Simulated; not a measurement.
# TiN+ (singlet): one geometry, many settings at distance Ti1–N2 = 2.404 Å

What do other methods and options give for TiN+ (singlet) at this geometry, and how long do they take?

Program: an electronic-structure code, Gaussian basis. Level of theory: the settings change from run to run. These are calculated values, not measurements.

52 further runs of the same task are left out: 26 for a known fault of the program, 1 for a mislabelled method, 19 that didn't finish, 6 set aside as unsound or not needed.

**1. The system**

The geometry derives from a PBE0/def2-TZVP stationary point (not a proven minimum). One bond is set to the value named and the two fragments are kept rigid.

2 atoms, charge 1, spin multiplicity 1.

Atoms are counted from 1 here; the program's logs count them from 0.

Bond lengths: Ti1–N2 2.404 Å.

**2. MP2 on UHF/def2-SVP**

Input file in.yaml:

```yaml
crystal:
  periodic: [false, false, false]
  atoms:
    - {symbol: Ti, position_ang: [0.000000, 0.000000, 0.000000]}
    - {symbol: N, position_ang: [0.000000, 0.000000, 2.404000]}
basis:
  gaussian: {orbitals: def2-SVP}
total_charge: 1
magnetization: {spin_polarized: true, initial_magnetization: 0}
correlation: {method: mp2, electrons: all}
output: {forces: true}
```

Command:

```console
> dft run in.yaml --threads 1 --pin off --events-out ev --progress --plain --max-ram 2393MiB
```

The log of the run, shortened:

```text
Functional definition: HF
  name "HF"
  cite "Fock, Z. Phys. 61, 126 (1930) doi:10.1007/BF01340294"
  parent pbe
[...]
490 factors; integrals over basis functions are off by at most 5.0e-4 eV
[...]
mean field -24556.14419408 eV, -902.4216543802 hartree, gradient 1.3e-7 eV, S^2 2.900923; 38 other end points of the search recorded, 0 dependent functions left out
reference -24556.14419408 eV, -902.4216543802 hartree; 14, 14 occupied and 31, 31 virtual orbitals, 490 factors
second order -6.16513680 eV of doubles, -0.00000000 eV of singles
[...]
Total energy: -24562.30933088 eV, -902.6482189786 hartree
Atom 0 at     0.000000     0.000000     0.000000 Å, force    -0.000000    -0.000000    -0.141002 eV/Å
Atom 1 at     0.000000     0.000000     2.404000 Å, force     0.000000     0.000000     0.141002 eV/Å
Dipole moment:    -0.000000     0.000000    -0.496580 e Å
```

Wall time 11 s (1 thread of Arm Neoverse V1, shared host).

From the report: ⟨S²⟩ of the determinant 2.901 (pure singlet: 0.00). The determinant is far from a pure spin state, so its energy mixes those of several spin states (harmless only where they are near-degenerate, as at dissociation).

**3. NEVPT4(SD)(8,7)/STO-3G**

Input file in.yaml:

```yaml
crystal:
  periodic: [false, false, false]
  atoms:
    - {symbol: Ti, position_ang: [0.000000, 0.000000, 0.000000]}
    - {symbol: N, position_ang: [0.000000, 0.000000, 2.404000]}
basis:
  gaussian: {orbitals: STO-3G}
total_charge: 1
correlation: {method: fic_nevpt4_sd, electrons: all, active_space: {window: {electrons: 8, orbitals: 7}, states: [{multiplicity: 1, weights: [1, 1, 1]}]}}
scf: {lower_state_search: off}
```

Launched as before.

The log of the run, shortened:

```text
Functional definition: HF
  name "HF"
  cite "Fock, Z. Phys. 61, 126 (1930) doi:10.1007/BF01340294"
  parent pbe
[...]
439 factors; integrals over basis functions are off by at most 3.2e-8 eV
[...]
mean field -24300.45538242 eV, -893.0252638635 hartree, gradient 1.8e-6 eV, S^2 0.000000; 0 other end points of the search recorded, 0 dependent functions left out
reference -24300.45538242 eV, -893.0252638635 hartree; 14, 14 occupied and 9, 9 virtual orbitals, 439 factors
state -24302.08748237 eV, -893.0852424304 hartree
state -24301.46288054 eV, -893.0622887365 hartree
state -24301.46265261 eV, -893.0622803604 hartree
state -24302.08748237 eV, -893.0852424304 hartree; corrected -24305.09458902 eV, -893.1957515616 hartree
state -24301.46288054 eV, -893.0622887365 hartree; corrected -24304.47698923 eV, -893.1730551882 hartree
state -24301.46265261 eV, -893.0622803604 hartree; corrected -24304.47691535 eV, -893.1730524730 hartree
Total energy: -24304.68283120 eV, -893.1806197409 hartree
Checks for a lower state left out: stability, starts, cluster_reference, orbital_swaps, neighbouring_geometries, increment
```

Wall time 3.9 s (1 thread of Arm Neoverse V1, shared host).

From the report: 625 determinants; active occupations (of the averaged states) 2.00, 1.95, 1.81, 1.33, 0.37, 0.37, 0.17.

**4. MP2 on RHF/def2-SVP**

Input file in.yaml:

```yaml
crystal:
  periodic: [false, false, false]
  atoms:
    - {symbol: Ti, position_ang: [0.000000, 0.000000, 0.000000]}
    - {symbol: N, position_ang: [0.000000, 0.000000, 2.404000]}
basis:
  gaussian: {orbitals: def2-SVP}
total_charge: 1
magnetization: {spin_polarized: false}
correlation: {method: mp2, electrons: valence}
scf: {lower_state_search: full}
```

Launched as before.

The log of the run, shortened:

```text
Functional definition: HF
  name "HF"
  cite "Fock, Z. Phys. 61, 126 (1930) doi:10.1007/BF01340294"
  parent pbe
[...]
490 factors; integrals over basis functions are off by at most 5.0e-4 eV
[...]
mean field -24550.24718817 eV, -902.2049434101 hartree, gradient 1.4e-6 eV, S^2 0.000000; 27 other end points of the search recorded, 0 dependent functions left out; unrestricted orbitals would lower it
[...]
unrestricted determinant -24553.55502601 eV, -902.3265042085 hartree, S^2 2.7253
6 core orbitals not correlated: weight in the atoms' cores, before any rotation towards them, 1.000 or more for the frozen orbitals, at most 0.000 for the correlated occupied ones
reference -24550.24718817 eV, -902.2049434101 hartree; 8, 8 occupied and 31, 31 virtual orbitals, 490 factors
second order -7.83106894 eV of doubles, -0.00000000 eV of singles
Total energy: -24558.07825712 eV, -902.4927298857 hartree
```

Run time: 3.8 s. Hardware: 1 thread of Arm Neoverse V1, shared host.

**5. The runs in one table**

```
                                          level  correlated  functions  energy (eV)   time
                            MP2 on UHF/def2-SVP         all         45  -24562.3093   11 s
NEVPT4(SD)(8,7)/STO-3G (mean of several states)         all         23  -24304.6828  3.9 s
                            MP2 on RHF/def2-SVP     valence         45  -24558.0783  3.8 s
```

**6. Results**

| quantity | value |
| --- | --- |
| runs | 3 |
| quickest | MP2 on RHF/def2-SVP, 3.8 s |
| slowest | MP2 on UHF/def2-SVP, 11 s |

In words: Total energies in different bases, with other cores or another treatment of relativity can't be set against each other. MP2 on UHF/def2-SVP took 3 times as long as MP2 on RHF/def2-SVP; the jobs differ in more than the method.
